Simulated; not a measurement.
# The cluster Ca₂F₄: a spread of methods and bases

Aim: run the cluster Ca₂F₄ under a spread of inputs, and see what each costs and gives.

Computed with an electronic-structure code, Gaussian basis. Level: the settings change from run to run.

2 further runs of the same task are left out: 2 set aside as unsound or not needed. Runs told in other sessions of the task aren't counted.

## 1. The geometry

The structure was relaxed beforehand with PBE-D4/def2-SVP.

6 atoms, charge 0, spin multiplicity 1.

Atoms are counted from 1 here; the program's logs count them from 0.

Bond lengths: Ca1–F3 2.169 Å, Ca1–F4 2.169 Å, Ca1–F6 1.978 Å, Ca2–F3 2.169 Å, Ca2–F4 2.169 Å, Ca2–F5 1.978 Å. Angles: F3–Ca1–F4 78.7°, F3–Ca1–F6 140.6°, F4–Ca1–F6 140.6°, F3–Ca2–F4 78.7°, F3–Ca2–F5 140.6°, F4–Ca2–F5 140.6°, Ca1–F3–Ca2 101.3°, Ca1–F4–Ca2 101.3°.

## 2. r2SCANh/STO-3G

Options: multiplicity 3, relativity set to none, the search for lower states set to off.

File in.yaml:

```yaml
crystal:
  periodic: [false, false, false]
  atoms:
    - {symbol: Ca, position_ang: [0.633889, 0.866716, -1.288512]}
    - {symbol: Ca, position_ang: [-0.636494, -0.864675, 1.288540]}
    - {symbol: F, position_ang: [0.666767, 0.820432, 0.879597]}
    - {symbol: F, position_ang: [-0.669105, -0.818473, -0.880019]}
    - {symbol: F, position_ang: [-1.415624, -1.861788, 2.808985]}
    - {symbol: F, position_ang: [1.420567, 1.857788, -2.808592]}
basis:
  gaussian: {orbitals: STO-3G}
magnetization: {spin_polarized: true, initial_magnetization: 2}
hamiltonian: {xc: {name: r2SCANh}, pseudopotentials: {relativity: none}}
scf: {lower_state_search: off}
```

Started as:

```bash
$ dft run in.yaml --threads 4 --pin off --events-out ev --progress --plain --max-ram 3916MiB
```

Output:

```text
Functional definition: r2SCANh
  name "r2SCANh"
  cite "Bursch, Neugebauer, Ehlert & Grimme, J. Chem. Phys. 156, 134105 (2022) doi:10.1063/5.0086040"
  cite "Furness, Kaplan, Ning, Perdew & Sun, J. Phys. Chem. Lett. 11, 8208 (2020) doi:10.1021/acs.jpclett.0c02405"
  cite "Furness, Kaplan, Ning, Perdew & Sun, J. Phys. Chem. Lett. 11, 9248 (2020) doi:10.1021/acs.jpclett.0c03077"
  parent r2scan
  parameter a = 0.1
  parameter k0 = 0.174
  parameter k1 = 0.065
  parameter a1 = 4.9479
  exchange = (1 - a)*r2scan_x(k0 = k0, k1 = k1, a1 = a1) + a*exact_x
  correlation = r2scan_c
these checks for a lower state are left out or cut short: stability, starts, cluster_reference, orbital_swaps, neighbouring_geometries, increment
629 factors; integrals over basis functions are off by at most 3.3e-4 eV
mean field evaluation 1: about -47203.0219 eV, gradient 1.1e1 eV
mean field evaluation 2: about -47200.8917 eV, gradient 2.1e1 eV
mean field evaluation 4: about -47201.5413 eV, gradient 1.6e1 eV
mean field evaluation 8: about -47204.0569 eV, gradient 7.4e0 eV
mean field evaluation 16: about -47204.6418 eV, gradient 3.0e-6 eV
mean field -47204.64175825 eV, -1734.7385881603 hartree, gradient 7.5e-6 eV, S^2 2.012834; 0 other end points of the search recorded, 0 dependent functions left out
reference -47204.64177205 eV, -1734.7385886675 hartree; 39, 37 occupied and 7, 9 virtual orbitals, 629 factors
Total energy: -47204.64177205 eV, -1734.7385886675 hartree
Checks for a lower state left out: stability, starts, cluster_reference, orbital_swaps, neighbouring_geometries, increment
```

Wall time 2 s (4 threads of Arm Neoverse V2, shared host).

⟨S²⟩ 2.013.

## 3. r2SCAN0/6-31G

Set apart from the defaults: atoms shaken by 0.03 Å, D3(BJ) with three-body dispersion.

File in.yaml:

```yaml
crystal:
  periodic: [false, false, false]
  atoms:
    - {symbol: Ca, position_ang: [0.602218, 0.866232, -1.339201]}
    - {symbol: Ca, position_ang: [-0.677919, -0.815122, 1.278352]}
    - {symbol: F, position_ang: [0.684178, 0.786865, 0.898767]}
    - {symbol: F, position_ang: [-0.644857, -0.853511, -0.897798]}
    - {symbol: F, position_ang: [-1.406067, -1.861022, 2.832167]}
    - {symbol: F, position_ang: [1.443687, 1.923152, -2.794355]}
basis:
  gaussian: {orbitals: 6-31G}
hamiltonian: {xc: {name: r2SCAN0}, dispersion: d3bjatm}
scf: {omitted_lower_state_checks: [starts]}
```

The command is unchanged.

Output:

```text
Functional definition: r2SCAN0
  name "r2SCAN0"
  cite "Bursch, Neugebauer, Ehlert & Grimme, J. Chem. Phys. 156, 134105 (2022) doi:10.1063/5.0086040"
  cite "Furness, Kaplan, Ning, Perdew & Sun, J. Phys. Chem. Lett. 11, 8208 (2020) doi:10.1021/acs.jpclett.0c02405"
  cite "Furness, Kaplan, Ning, Perdew & Sun, J. Phys. Chem. Lett. 11, 9248 (2020) doi:10.1021/acs.jpclett.0c03077"
  parent r2scan
  parameter a = 0.25
  parameter k0 = 0.174
  parameter k1 = 0.065
  parameter a1 = 4.9479
  exchange = (1 - a)*r2scan_x(k0 = k0, k1 = k1, a1 = a1) + a*exact_x
  correlation = r2scan_c
these checks for a lower state are left out or cut short: starts
900 factors; integrals over basis functions are off by at most 3.0e-4 eV
mean field evaluation 1: about -47734.1853 eV, gradient 7.6e1 eV
mean field evaluation 2: about -47711.2468 eV, gradient 1.4e2 eV
mean field evaluation 4: about -47743.2751 eV, gradient 7.1e0 eV
mean field evaluation 8: about -47743.5001 eV, gradient 1.6e-1 eV
mean field evaluation 16: about -47743.5001 eV, gradient 1.6e-5 eV
mean field -47743.50012300 eV, -1754.5412678134 hartree, gradient 1.6e-5 eV, S^2 0.000000; 0 other end points of the search recorded, 0 dependent functions left out
reference -47743.50014520 eV, -1754.5412686296 hartree; 38, 38 occupied and 56, 56 virtual orbitals, 900 factors
Total energy: -47743.53479586 eV, -1754.5425420178 hartree
Checks for a lower state left out: starts
```

It took 2.6 s on 4 threads of Arm Neoverse V2, shared host.

## 4. SVWN5/x2c-TZVPPall

Options: density fitting with def2-universal-jkfit, a grid of angular degree 11, a point charge of -1.00 e beside it.

File in.yaml:

```yaml
crystal:
  periodic: [false, false, false]
  atoms:
    - {symbol: Ca, position_ang: [0.633889, 0.866716, -1.288512]}
    - {symbol: Ca, position_ang: [-0.636494, -0.864675, 1.288540]}
    - {symbol: F, position_ang: [0.666767, 0.820432, 0.879597]}
    - {symbol: F, position_ang: [-0.669105, -0.818473, -0.880019]}
    - {symbol: F, position_ang: [-1.415624, -1.861788, 2.808985]}
    - {symbol: F, position_ang: [1.420567, 1.857788, -2.808592]}
basis:
  gaussian: {orbitals: x2c-TZVPPall, fitting: {mean_field: def2-universal-jkfit}, final_grid: {core_spheres: 5, valence_spheres: 4, degree: 11}, point_charges: [{charge: -1.00, position_ang: [4.131, -0.704, -0.714]}]}
hamiltonian: {xc: {name: SVWN5}}
scf: {omitted_lower_state_checks: [starts]}
```

Same command.

Output:

```text
Functional definition: SVWN5
  name "SVWN5"
  cite "Dirac, Proc. Camb. Phil. Soc. 26, 376 (1930) doi:10.1017/S0305004100016108"
  cite "Slater, Phys. Rev. 81, 385 (1951) doi:10.1103/PhysRev.81.385"
  cite "Vosko, Wilk & Nusair, Can. J. Phys. 58, 1200 (1980) doi:10.1139/p80-159"
  exchange = slater_x
  correlation = vwn5_c
these checks for a lower state are left out or cut short: starts
628 factors; integrals over basis functions are off by at most 1.7e0 eV
mean field evaluation 1: about -47745.3539 eV, gradient 8.9e1 eV
mean field evaluation 2: about -47511.0327 eV, gradient 3.5e2 eV
mean field evaluation 4: about -47755.4891 eV, gradient 3.5e1 eV
mean field evaluation 8: about -47757.0798 eV, gradient 3.9e-1 eV
mean field evaluation 16: about -47757.0931 eV, gradient 1.6e-4 eV
mean field -47757.09314185 eV, -1755.0408020426 hartree, gradient 8.8e-5 eV, S^2 0.000000; 0 other end points of the search recorded, 0 dependent functions left out
reference -47757.09324642 eV, -1755.0408058856 hartree; 38, 38 occupied and 158, 158 virtual orbitals, 628 factors
Total energy: -47757.09324642 eV, -1755.0408058856 hartree
Relativity: scalar
Checks for a lower state left out: starts
```

Wall time 0.55 s (4 threads of Arm Neoverse V2, shared host).

## 5. r2SCAN50/6-31G*

Set apart from the defaults: the search for lower states set to off.

Edit in.yaml of step 4 so:

```diff
@@ -10,4 +10,5 @@
 basis:
-  gaussian: {orbitals: x2c-TZVPPall, fitting: {mean_field: def2-universal-jkfit}, final_grid: {core_spheres: 5, valence_spheres: 4, degree: 11}, point_charges: [{charge: -1.00, position_ang: [4.131, -0.704, -0.714]}]}
-hamiltonian: {xc: {name: SVWN5}}
-scf: {omitted_lower_state_checks: [starts]}
+  gaussian: {orbitals: "6-31G*"}
+hamiltonian: {xc: {name: r2SCAN50}}
+scf: {lower_state_search: off}
+output: {forces: true}
```

Same command.

Output:

```text
Functional definition: r2SCAN50
  name "r2SCAN50"
  cite "Bursch, Neugebauer, Ehlert & Grimme, J. Chem. Phys. 156, 134105 (2022) doi:10.1063/5.0086040"
  cite "Furness, Kaplan, Ning, Perdew & Sun, J. Phys. Chem. Lett. 11, 8208 (2020) doi:10.1021/acs.jpclett.0c02405"
  cite "Furness, Kaplan, Ning, Perdew & Sun, J. Phys. Chem. Lett. 11, 9248 (2020) doi:10.1021/acs.jpclett.0c03077"
  parent r2scan
  parameter a = 0.5
  parameter k0 = 0.174
  parameter k1 = 0.065
  parameter a1 = 4.9479
  exchange = (1 - a)*r2scan_x(k0 = k0, k1 = k1, a1 = a1) + a*exact_x
  correlation = r2scan_c
these checks for a lower state are left out or cut short: stability, starts, cluster_reference, orbital_swaps, neighbouring_geometries, increment
1212 factors; integrals over basis functions are off by at most 3.0e-4 eV
mean field evaluation 1: about -47734.9991 eV, gradient 7.1e1 eV
mean field evaluation 2: about -47730.6114 eV, gradient 9.3e1 eV
mean field evaluation 4: about -47743.1760 eV, gradient 2.4e0 eV
mean field evaluation 8: about -47743.4157 eV, gradient 1.4e-1 eV
mean field evaluation 16: about -47743.4157 eV, gradient 8.5e-5 eV
mean field -47743.41570531 eV, -1754.5381655207 hartree, gradient 5.1e-6 eV, S^2 0.000000; 0 other end points of the search recorded, 0 dependent functions left out
the calculation of the forces begins
reference -47743.41573006 eV, -1754.5381664303 hartree; 38, 38 occupied and 92, 92 virtual orbitals, 1212 factors
Total energy: -47743.41573006 eV, -1754.5381664303 hartree
Atom 0 at     0.633889     0.866716    -1.288512 Å, force    -0.007119    -0.024441     0.027085 eV/Å
Atom 1 at    -0.636494    -0.864675     1.288540 Å, force     0.008077     0.020767    -0.026464 eV/Å
Atom 2 at     0.666767     0.820432     0.879597 Å, force    -0.164489    -0.200715    -0.213194 eV/Å
Atom 3 at    -0.669105    -0.818473    -0.880019 Å, force     0.162384     0.200311     0.217288 eV/Å
Atom 4 at    -1.415624    -1.861788     2.808985 Å, force     0.083342     0.105108    -0.161196 eV/Å
Atom 5 at     1.420567     1.857788    -2.808592 Å, force    -0.082196    -0.101029     0.156480 eV/Å
Dipole moment:    -0.005537     0.004362     0.000091 e Å
Checks for a lower state left out: stability, starts, cluster_reference, orbital_swaps, neighbouring_geometries, increment
```

It took 2.8 s on 4 threads of Arm Neoverse V2, shared host.

Largest force 0.337 eV/Å, dipole 0.03 D.

## 6. All runs side by side

```csv
level,charge,multiplicity,geometry,functions,energy (eV),time
r2SCANh/STO-3G,0,3,relaxed,46,-47204.642,2 s
r2SCAN0/6-31G,0,1,shaken,94,-47743.535,2.6 s
SVWN5/x2c-TZVPPall,0,1,"relaxed, point charge",196,-47757.093,0.55 s
r2SCAN50/6-31G*,0,1,relaxed,130,-47743.416,2.8 s
```

## 7. Summary of results

```
quantity                       value
    runs                           4
quickest  SVWN5/x2c-TZVPPall, 0.55 s
 slowest      r2SCAN50/6-31G*, 2.8 s
```

**Reading.** The runs differ in state or geometry as well as level, so their energies can't be set against each other. r2SCAN50/6-31G* took 5 times as long as SVWN5/x2c-TZVPPall. The jobs differ in tasks and options as well as level. At the PBE-D4/def2-SVP geometry and in the same state, the sound runs without point charges leave forces up to 0.34 eV/Å (r2SCAN50/6-31G*).
